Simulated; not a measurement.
# GdMgGa (P-62m): melt, quench and glass

What does a liquid and a glass of the formula of GdMgGa (P-62m) look like? Random packing, a short run at 2760 K, a quench and a relaxation.

Program: an electronic-structure code. Level of theory: DFT PBEsol, scalar-relativistic, plane waves, PAW. These are calculated values, not measurements.

2 further runs of the same task are left out: 1 that didn't finish, 1 set aside as unsound or not needed.

## 1. The starting structure

The cell holds 18 atoms (Ga6Gd6Mg6): a = 7.888 Å, b = 7.888 Å, c = 7.888 Å, α = 90.00°, β = 90.00°, γ = 90.00°.

The coordinates of this cell stand in the input of its own run.

The host was relaxed before at PBEsol: a = 7.253 Å, b = 7.253 Å, c = 4.415 Å, α = 90.00°, β = 90.00°, γ = 120.00° (conventional cell), 22.348 Å³/atom.

## 2. Relaxing the overlaps of the random packing

Contents of input.yaml:

```yaml
crystal:
  lattice:
    - [7.8878451512, 0.0, 0.0]
    - [0.0, 7.8878451512, 0.0]
    - [0.0, 0.0, 7.8878451512]
  atoms:
    - { symbol: Ga, position: [0.8672676551, 0.2739506028, 0.4133811902] }
    - { symbol: Ga, position: [0.203517216, 0.9074183609, 0.4959754984] }
    - { symbol: Ga, position: [0.2152143192, 0.1881820041, 0.7964139793] }
    - { symbol: Ga, position: [0.4199392792, 0.7575200165, 0.027665394] }
    - { symbol: Ga, position: [0.8458502576, 0.7618959434, 0.7630849444] }
    - { symbol: Ga, position: [0.588918743, 0.3991448285, 0.0038511095] }
    - { symbol: Gd, position: [0.1848540326, 0.5628647824, 0.4753917756], spin: 7.67 }
    - { symbol: Gd, position: [0.2050410964, 0.0968019521, 0.2113525198], spin: 7.67 }
    - { symbol: Gd, position: [0.5369575104, 0.7707973748, 0.5514531964], spin: 7.67 }
    - { symbol: Gd, position: [0.8313629398, 0.8766622859, 0.1528498564], spin: 7.67 }
    - { symbol: Gd, position: [0.0977255262, 0.562138777, 0.9894945775], spin: 7.67 }
    - { symbol: Gd, position: [0.7482289172, 0.1841597051, 0.7314140114], spin: 7.67 }
    - { symbol: Mg, position: [0.1977614687, 0.8682565348, 0.8263258116] }
    - { symbol: Mg, position: [0.52558368, 0.3963448702, 0.5142704429] }
    - { symbol: Mg, position: [0.7945542538, 0.5499341438, 0.2907834755] }
    - { symbol: Mg, position: [0.887148085, 0.2792106964, 0.0528394904] }
    - { symbol: Mg, position: [0.612115941, 0.0897312132, 0.3990713102] }
    - { symbol: Mg, position: [0.5267376644, 0.0669298914, 0.0043262566] }
basis:
  ecutwfc: 420
kpoints:
  mp_grid: { grid: [1, 1, 1] }
hamiltonian:
  xc: pbesol
scf:
  occupations: { method: gaussian, width: 0.1 }
  lower_state_search: "off"
  convergence: { dr2_threshold: 0.0001 }
output:
  forces: true
  stress: false
  eigenvalues: true
  populations: true
magnetization:
  spin_polarized: true
relax:
  adjacent_minimum: "off"
  f_tol: 0.3
  max_steps: 10
```

Command:

```console
$ dft run input.yaml --threads 8 --pin off --max-ram 14336MiB --backend cpu --events-out ev --progress --plain --runs-dir out
```

What it wrote:

```text
Warning: scf.convergence.dr2_threshold = 1e-4 eV is looser than this run's default, which is 1e-7 eV or tighter. The error in the forces grows as the threshold's square root, so leave the key out unless less accurate forces are enough
Warning: RAYON_NUM_THREADS=8 ignored (pool sized by the plan → 8); use --threads N
Gd: projections on atomic orbitals take those of the free atom [Kr 4d10] 4f7 5s2 5p6 5d1 6s2, of charge +0.00 (hamiltonian.pseudopotentials.projection_atoms); the dataset's partial waves leave at most 2.5e-4 of an orbital's norm unspanned inside its sphere
Engine: dft, aarch64-unknown-linux-gnu
Pseudopotentials: kind: paw
Pseudopotential: Ga, paw, valence charge 13, recommended cutoff 420 eV (normal), Ga.paw
Pseudopotential: Gd, paw, valence charge 18, recommended cutoff 420 eV (normal), Gd.paw
Pseudopotential: Mg, paw, valence charge 10, recommended cutoff 420 eV (normal), Mg.paw
Functional definition: PBEsol
  exchange = pbesol_x
  correlation = pbesol_c
Crystal: 18 atoms, lattice volume = 490.767 Å³
Basis set: ecut = 420 eV, 9627 PW (Γ), exchange–correlation on 108×108×108 points (8 copies of the dense FFT grid, shifted against one another)
Bands: 176, of which v1, the nominal top of the filled ones, is band 123 counted from 1 (122 counted from 0)
Symmetry: 1 space group operations
Space group: P1 (ITA 1), of the structure as read, at distance tolerance 7.9e-5 Å
Magnetic group: BNS 1.1 (UNI 1), of the structure as read, at distance tolerance 7.9e-5 Å
k-points: 1
Non-local potential: Ga, projectors of the file, l = 0: 2, l = 1: 2, l = 2: 3, l = 3: 1
Non-local potential: Gd, projectors of the file, l = 0: 3, l = 1: 2, l = 2: 2, l = 3: 3
Non-local potential: Mg, projectors of the file, l = 0: 3, l = 1: 2, l = 2: 1
PAW form: soft (Blöchl's): semilocal exchange-correlation on the pseudo side does not see the compensation charge
PAW frozen core: Ga, regenerated for the run's functional, and the local potential with it (the file was generated under x = pbe(κ = 0.804, μ = 0.2195149727645171), c = pbe(β = 0.06672455060314922))
PAW frozen core: Gd, regenerated for the run's functional, and the local potential with it (the file was generated under x = pbe(κ = 0.804, μ = 0.2195149727645171), c = pbe(β = 0.06672455060314922))
PAW frozen core: Mg, regenerated for the run's functional, and the local potential with it (the file was generated under x = pbe(κ = 0.804, μ = 0.2195149727645171), c = pbe(β = 0.06672455060314922))
PAW one-centre angular grid: Ga, 590 points (default); XC on 64 Gauss nodes
PAW one-centre angular grid: Gd, 590 points (default); XC on 64 Gauss nodes
PAW one-centre angular grid: Mg, 110 points (default); XC on 64 Gauss nodes
Initial density: superposition of atomic densities (chi_scale 0.1, normalization cell)
Starting moments: Σ|m| = 46.02 μB on 6 of 18 sites
Initial wavefunctions: pseudopotential atomic-orbital guess
Functional: x = pbesol(κ = 0.804, μ = 0.12345679012345678), c = pbesol(β = 0.046)
SCF iter   1: F=—  HF=-89280.992454 eV  |F-HF|=—  |Δ(HF+E_count)|=         —  Δρ=1.72e-1 (↑1.37e-1 ↓1.72e-1)  dr2=1.22e1  dr2_m=1.07e2  M=47.889 μB ∫|m|=48.253 μB  β_m=1.00  ethr=3.10e-3  ⟨swp⟩=6.0  Hψ=1473  notcnv=0  defer=1
preconditioner: auto → Kerker (q_TF=auto, 2.432 Å⁻¹)  [metal: Δε(μ)=0.093 eV  Ē_g=10.353 eV  σ=0.100 eV  W_gap=0.49  n_scr=122 (ndim 8)  ℏωp=21.7 eV  f_vac=0.000  D(μ)=17.36/eV (n_scr^D=146)]
spin=Collinear: Kerker preconditioning applied to the charge; magnetization (m = ρ↑ − ρ↓) channel mixes plain (no charge-response kernel on spin).
SCF iter   2: F=—  HF=-89263.719453 eV  |F-HF|=—  |Δ(HF+E_count)|=    1.73e1  Δρ=6.97e-2 (↑1.36e-2 ↓6.97e-2)  dr2=3.52e1  dr2_m=5.52e0  M=41.515 μB ∫|m|=41.894 μB  β_m=0.10  ethr=3.10e-3  ⟨swp⟩=2.5  Hψ=687  notcnv=0  defer=48
Mixer restart at iter 2: flushing history
[... 28 lines left out ...]
SCF iter  25: F=-89293.903790 eV  HF=-89293.903861 eV  |F-HF|=7.14e-5  |Δ(HF+E_count)|=   2.37e-5  Δρ=9.09e-5 (↑1.57e-5 ↓9.09e-5)  dr2=6.68e-5  dr2_m=8.09e-6  M=45.784 μB ∫|m|=46.126 μB  ethr=4.07e-8  ⟨swp⟩=11.0  Hψ=1668  notcnv=0
SCF 1 converged in 25 iterations: F = -89293.903790 eV  dr2 = 6.68e-5
relax step   1: F+E_penalty+E_count = -89293.90378955 eV  Δ(F+E_penalty+E_count) = +0.000e0 eV  max|allowed force component| = 1.862e0 eV/Å  Δτ_max = 0.0000 Å  (25 SCF iters, accepted)
[... 27 lines left out ...]
relax step   2: F+E_penalty+E_count = -89296.24611855 eV  Δ(F+E_penalty+E_count) = -2.342e0 eV  max|allowed force component| = 1.255e0 eV/Å  Δτ_max = 0.1949 Å  (20 SCF iters, accepted)
[... 58 lines left out ...]
relax step   5: F+E_penalty+E_count = -89300.19303993 eV  Δ(F+E_penalty+E_count) = -9.992e-1 eV  max|allowed force component| = 9.493e-1 eV/Å  Δτ_max = 0.1950 Å  (12 SCF iters, accepted)
[... 122 lines left out ...]
relax step  10: F+E_penalty+E_count = -89303.20521541 eV  Δ(F+E_penalty+E_count) = -6.259e-1 eV  max|allowed force component| = 4.567e-1 eV/Å  Δτ_max = 0.1956 Å  (17 SCF iters, accepted)
Step failed. What follows is not a result of the run: it is the report of the last solve that finished, which converged after 17 SCF iterations.
Magnetization: 42.1514 μB (144.0757 up, 101.9243 down)
Absolute magnetization: 43.0964 μB (∫|ρ↑−ρ↓|, with the PAW one-centre terms)
Spin contamination: 0.2195 ħ² per cell (⟨S²⟩ above its minimum at these occupations)
Per-site moments (μB) at R_I (Å): [(-0.02993933703256202, 1.0972317376276903), (-0.016134697757119683, 1.2053009215622903), (-0.01395908956407611, 1.1166547640503397), (-0.017881932908291376, 1.1935184481941825), (-0.033671519427008335, 1.1514028311586617), (-0.01348908682498302, 1.1344812907355106), (6.917919514254056, 1.2486376963113048), (6.927049030511661, 1.1781315683509255), (6.91737405205508, 1.2554923897408587), (6.894268753975107, 1.2216512969364945), (6.931801238454627, 1.2537808096516474), (6.960893674377664, 1.1773906658850875), (-0.012743124437252904, 1.1514028311586617), (-0.019841535319568542, 1.1166547640503397), (-0.01662820890937499, 1.1331341619677349), (-0.009913049252255866, 1.0972317376276903), (-0.007631999030061651, 1.148359314993106), (-0.01090846241432987, 1.2365921676253575)]
Free energy (F): -89303.205215 eV
Harris-Foulkes:  -89303.205289 eV  (|F-HF|=7.38e-5)
Internal energy: -89303.155852 eV  (E = F + TS)
E sigma→0 (E₀):  -89303.180534 eV
Entropy (-TS):   -0.049363 eV (-2.742 meV/atom)
Fermi energy:    8.167280 eV
--- Per-component energies (eV) ---
  E_band       = -2906.992779
  E_kinetic    = 3523.069950
  E_local      = -35980.008824  (includes V_loc(G=0)·N_el)
  E_nonlocal   = 4894.833215
  E_hartree    = 14979.530809
  E_xc         = -1955.405693
  E_vxc        = -2061.855744  (∫ρ·V_xc dr)
  E_paw        = -51456.509930  (= ΣΔE_a)
  E_vpaw       = -3241.831050  (= ΣTr[D̂ρ^β])
  E_aug_tail   = -0.000715  (compensation charges beyond the density's cutoff)
  E_ewald      = -23318.162729
  E_core_change = 9.498065  (= ΣΔE_core)
  E_smearing   = -0.049363  (= −TS)
  E_closure    = 0.000000  (closes the sum)
  Σ components = -89303.205215   (vs F -89303.205215, Δ=0.00e0)
--- Forces (eV/Å), atoms counted from 1 ---
  atom   1  Ga    -0.03673909     0.15770138    -0.03277967
  atom   2  Ga     0.23939953    -0.33085837    -0.45668208
  atom   3  Ga    -0.14577939     0.19065594     0.04023074
  atom   4  Ga    -0.04131438     0.10609195     0.17477178
  atom   5  Ga    -0.03380793    -0.05179595     0.16203255
  atom   6  Ga    -0.14594855     0.16734270     0.06183311
  atom   7  Gd     0.00836103    -0.15643553     0.34032713
  atom   8  Gd    -0.10488953     0.02644078    -0.02194090
  atom   9  Gd     0.13941460    -0.09787124     0.07591855
  atom  10  Gd    -0.03874473     0.03663255     0.02341939
  atom  11  Gd     0.07922610     0.07962945     0.43732567
  atom  12  Gd     0.20064563    -0.14336011    -0.14308678
  atom  13  Mg     0.11077598    -0.04214194    -0.03687119
  atom  14  Mg    -0.02615279    -0.19259002     0.15543342
  atom  15  Mg    -0.30156511    -0.05235941    -0.21250797
  atom  16  Mg     0.09370883     0.23405522    -0.43221448
  atom  17  Mg    -0.05689635     0.04797794    -0.00392566
  atom  18  Mg     0.06021676     0.02130283    -0.13120824
  max |Σ_I F_I| component: 4.18e-4 eV/Å
--- Band table (eV) ---
[... 2 lines left out ...]
End of that report.
Error: geometry relaxation did not converge after 10 steps: max|allowed force component| = 4.57e-1 eV/Å (threshold 3.0e-1). Raise `relax.max_steps` over both its present limit and 10, loosen `relax.f_tol`, or start from a geometry closer to equilibrium. Where this run's directory can be resumed (`checkpoint.write`), a resume goes on for up to `relax.max_steps` more
```

Run time: 52 s. Hardware: 8 threads of Arm Neoverse V1, shared host; peak memory 0.89 GiB.

Step by step:

```csv
step,energy from step 1 (eV/cell),largest force component (eV/Å)
1,0.0000,1.8616
2,-2.3423,1.2551
3,-4.0604,0.8918
4,-5.2901,0.9050
5,-6.2893,0.9493
6,-6.9759,0.8008
7,-7.5260,0.6257
8,-8.0811,0.5074
9,-8.6755,0.4834
10,-9.3014,0.4567
```

Step 1 is the start. It did not converge within 10 steps.


## 3. The hot run at 2760 K

Contents of input.yaml:

```yaml
crystal:
  lattice:
    - [7.8878451512, 0.0, 0.0]
    - [0.0, 7.8878451512, 0.0]
    - [0.0, 0.0, 7.8878451512]
  atoms:
    - { symbol: Ga, position: [0.9226750602, 0.266803412, 0.3253600889] }
    - { symbol: Ga, position: [0.1910879297, 0.9125295771, 0.4755567494] }
    - { symbol: Ga, position: [0.2391233555, 0.2677200122, 0.8027788171] }
    - { symbol: Ga, position: [0.4350596309, 0.7765411063, 0.220136928] }
    - { symbol: Ga, position: [0.8838889286, 0.7319659412, 0.7958220375] }
    - { symbol: Ga, position: [0.5163858978, 0.4452847302, -0.0824724608] }
    - { symbol: Gd, position: [0.1005973095, 0.5425783491, 0.54197603], spin: 7.67 }
    - { symbol: Gd, position: [0.2254740003, 0.1403330033, 0.1723108116], spin: 7.67 }
    - { symbol: Gd, position: [0.5488695476, 0.7689188725, 0.6079769453], spin: 7.67 }
    - { symbol: Gd, position: [0.8446013927, 0.8885249223, 0.1591556345], spin: 7.67 }
    - { symbol: Gd, position: [0.1541763278, 0.5601877211, 1.0692084896], spin: 7.67 }
    - { symbol: Gd, position: [0.8865605075, 0.0897309704, 0.6388602848], spin: 7.67 }
    - { symbol: Mg, position: [0.1929648682, 0.8969296258, 0.8456593496] }
    - { symbol: Mg, position: [0.494920593, 0.3345538546, 0.5839605002] }
    - { symbol: Mg, position: [0.6763782627, 0.5114950817, 0.2980408407] }
    - { symbol: Mg, position: [0.8412733608, 0.2910622554, -0.0009894971] }
    - { symbol: Mg, position: [0.5917458964, 0.1011040385, 0.3376079207] }
    - { symbol: Mg, position: [0.5429957001, 0.0656804222, -0.0910048291] }
basis:
  ecutwfc: 420
kpoints:
  mp_grid: { grid: [1, 1, 1] }
hamiltonian:
  xc: pbesol
scf:
  occupations: { method: gaussian, width: 0.1 }
  lower_state_search: "off"
  convergence: { dr2_threshold: 1.0e-06 }
output:
  forces: true
  stress: true
  eigenvalues: true
  populations: true
magnetization:
  spin_polarized: true
md:
  timestep: 3.0
  n_steps: 201
  ensemble: nvt_langevin
  friction: 0.04
  temperature: 2760
  initial_velocities: maxwell_boltzmann
  seed: 596424
```

Command:

```console
$ dft run input.yaml --threads 8 --pin off --max-ram 14336MiB --backend cpu --events-out ev --progress --plain --runs-dir out
```

What it wrote (excerpt; [...] marks lines left out):

```text
Warning: md: disabling space-group detection — thermal motion breaks the input geometry's symmetry, so no spatial operation reduces the k-mesh or symmetrises the density; time reversal is kept, so that k and −k are solved as one point where they differ and the mesh holds both, and exact [...]
Warning: scf.convergence.dr2_threshold = 1e-6 eV is looser than this run's default, which is 1e-7 eV or tighter. The error in the forces grows as the threshold's square root, so leave the key out unless less accurate forces are enough
Warning: output.stress: scf.convergence.dr2_threshold = 1e-6 eV is looser than the 1.8e-9 eV advised for a printed stress (1e-10 eV for each atom of the cell: 18). What an SCF threshold leaves in a stress goes as its square root, and in the free energy as the threshold itself, and one [...]
Warning: RAYON_NUM_THREADS=8 ignored (pool sized by the plan → 8); use --threads N
[...]
[... 1 set-up line as earlier in the session ...]
k-points: 1
[...]
Starting moments: Σ|m| = 46.02 μB on 6 of 18 sites
[...]
SCF iter   1: F=—  HF=-89289.905103 eV  |F-HF|=—  |Δ(HF+E_count)|=         —  Δρ=1.73e-1 (↑1.38e-1 ↓1.73e-1)  dr2=1.41e1  dr2_m=1.08e2  M=44.885 μB ∫|m|=46.221 μB  β_m=1.00  ethr=3.10e-3  ⟨swp⟩=6.0  Hψ=1504  notcnv=0  defer=2
[...]
spin=Collinear: Kerker preconditioning applied to the charge; magnetization (m = ρ↑ − ρ↓) channel mixes plain (no charge-response kernel on spin).
[...]
spin-set hold released at iteration 17 (site moments' squared step at or under half its running peak, from the soft ceiling on): the magnetisation degrees of freedom join the quasi-Newton model from the next iteration; the mixer history was flushed
[...]
SCF iter  32: F=—  HF=-89303.205286 eV  |F-HF|=—  |Δ(HF+E_count)|=   7.78e-7  Δρ=1.78e-5 (↑4.21e-6 ↓1.78e-5)  dr2=2.27e-6  dr2_m=3.87e-7  M=42.150 μB ∫|m|=43.104 μB  β_m=0.46  ethr=5.53e-9  ⟨swp⟩=2.0  Hψ=382  notcnv=0  defer=46
```

## 4. The output, continued: melt, thermostat set to 2760 K

The log, continued (excerpt; [...] marks lines left out):

```text
SCF iter  33: F=—  HF=-89303.205286 eV  |F-HF|=—  |Δ(HF+E_count)|=   1.73e-7  Δρ=1.23e-5 (↑2.99e-6 ↓1.23e-5)  dr2=1.20e-6  dr2_m=1.69e-7  M=42.150 μB ∫|m|=43.104 μB  β_m=0.61  ethr=9.22e-10  ⟨swp⟩=2.0  Hψ=339  notcnv=0  defer=46
[...]
md step    84: t =   252.00 fs  T =  2330.1 K  F+E_penalty+E_count = -89299.64786918 eV  E_kin = 5.421427 eV  P_inst = 0.7366 GPa  (16 SCF iters)
[...]
md step   112: t =   336.00 fs  T =  2770.5 K  F+E_penalty+E_count = -89300.49118537 eV  E_kin = 6.446114 eV  P_inst = -0.2061 GPa  (16 SCF iters)
md step   113: t =   339.00 fs  T =  2469.0 K  F+E_penalty+E_count = -89300.30495962 eV  E_kin = 5.744578 eV  P_inst = -0.2089 GPa  (13 SCF iters)
```

## 5. More of the same log: melt, thermostat set to 2760 K

Output, continued (excerpt; [...] marks lines left out):

```text
md step   114: t =   342.00 fs  T =  2571.1 K  F+E_penalty+E_count = -89300.08680632 eV  E_kin = 5.982100 eV  P_inst = 0.0097 GPa  (15 SCF iters)
[...]
md step   136: t =   408.00 fs  T =  2041.1 K  F+E_penalty+E_count = -89299.88533942 eV  E_kin = 4.749000 eV  P_inst = 0.5824 GPa  (13 SCF iters)
[...]
md step   158: t =   474.00 fs  T =  2309.6 K  F+E_penalty+E_count = -89300.59837499 eV  E_kin = 5.373664 eV  P_inst = 0.6936 GPa  (15 SCF iters)
[...]
     5     Ga     14.3314    -0.0675
     6     Gd     17.7894     7.2498
     7     Gd     17.7106     7.3816
     8     Gd     17.6752     7.1684
     9     Gd     18.0164     7.4767
    10     Gd     17.8103     7.4463
    11     Gd     17.9191     7.2085
    12     Mg      8.8770    -0.0043
    13     Mg      8.7824    -0.0215
    14     Mg      8.8540    -0.0249
    15     Mg      8.8839     0.0027
    16     Mg      8.8099    -0.0109
    17     Mg      9.1867    -0.0148
  spilling = 0.005526 (of n_electrons = 246.000000)
```

Wall time 15 min (8 threads of Arm Neoverse V1, shared host); peak memory 0.91 GiB.

## 6. The trajectory

One step in 15; energies are changes from step 0; msd is the mean square displacement from the start, the centre of mass held:

```csv
time (fs),T (K),potential energy change (meV/atom),pressure (GPa),msd Mg (Å²),msd Ga (Å²),msd Gd (Å²)
0.0,2607,0.0,-1.6,0.000,0.000,0.000
45.0,1850,117.8,-0.5,0.178,0.100,0.040
90.0,2378,208.4,1.2,0.277,0.188,0.105
135.0,3707,169.1,1.8,0.334,0.292,0.105
180.0,3234,163.1,1.3,0.406,0.371,0.165
225.0,2556,171.4,0.4,0.661,0.465,0.319
270.0,3406,211.3,1.5,1.179,0.605,0.457
315.0,3454,114.0,-0.1,1.283,0.606,0.477
360.0,1986,201.0,0.3,1.065,0.654,0.547
405.0,2301,180.7,0.7,1.480,0.637,0.546
450.0,2705,108.9,0.2,1.552,0.634,0.602
495.0,2019,196.9,0.9,1.779,0.851,0.608
540.0,2832,225.1,1.8,2.194,0.781,0.650
585.0,2757,144.5,0.0,2.095,0.854,0.648
603.0,2005,137.0,-0.6,2.217,0.984,0.634
```

time (fs), T (K) and a bar:
```
      0.0       2607 ############
     27.0       2412 #########
     51.0       1901 ##
     78.0       2336 ########
    105.0       2663 #############
    132.0       3868 ##############################
    156.0       3210 #####################
    183.0       3128 ###################
    210.0       3193 ####################
    237.0       2864 ################
    261.0       2994 #################
    288.0       2777 ##############
    315.0       3454 ########################
    342.0       2571 ###########
    366.0       2672 #############
    393.0       3694 ###########################
    420.0       1979 ###
    447.0       3169 ####################
    471.0       1789 
    498.0       2015 ###
    525.0       2962 #################
    552.0       2251 #######
    576.0       3207 ####################
    603.0       2005 ###
```

Pair distribution over the second half of the run:

```csv
r (Å),g Ga–Ga,g Ga–Gd,g Ga–Mg
0.68,0.00,0.00,0.00
0.84,0.00,0.00,0.00
1.00,0.00,0.00,0.00
1.16,0.00,0.00,0.00
1.32,0.00,0.00,0.00
1.48,0.00,0.00,0.00
1.64,0.00,0.00,0.00
1.80,0.00,0.00,0.00
1.96,0.00,0.00,0.00
2.12,0.00,0.00,0.04
2.28,0.61,0.00,0.23
2.44,1.33,0.05,1.17
2.60,1.59,0.78,1.88
2.76,0.34,2.77,2.87
2.92,0.20,3.21,2.25
3.08,0.41,2.96,1.79
3.24,0.50,2.31,0.81
3.40,0.78,1.89,0.54
3.56,0.63,1.18,0.94
3.72,0.39,1.03,0.98
3.88,0.65,0.83,0.91
```

First peaks of g(r) that rise above 1 (not always the tallest), and, where a minimum follows, the mean number of second-named atoms round a first-named one up to the next minimum:

```csv
pair,peak (Å),height,minimum (Å),neighbours
Ga–Ga,2.52,1.8,2.84,0.5
Ga–Gd,2.84,3.3,-,-
Ga–Mg,2.76,2.9,3.32,2.2
```

(Part 1 of 4 ends here.)
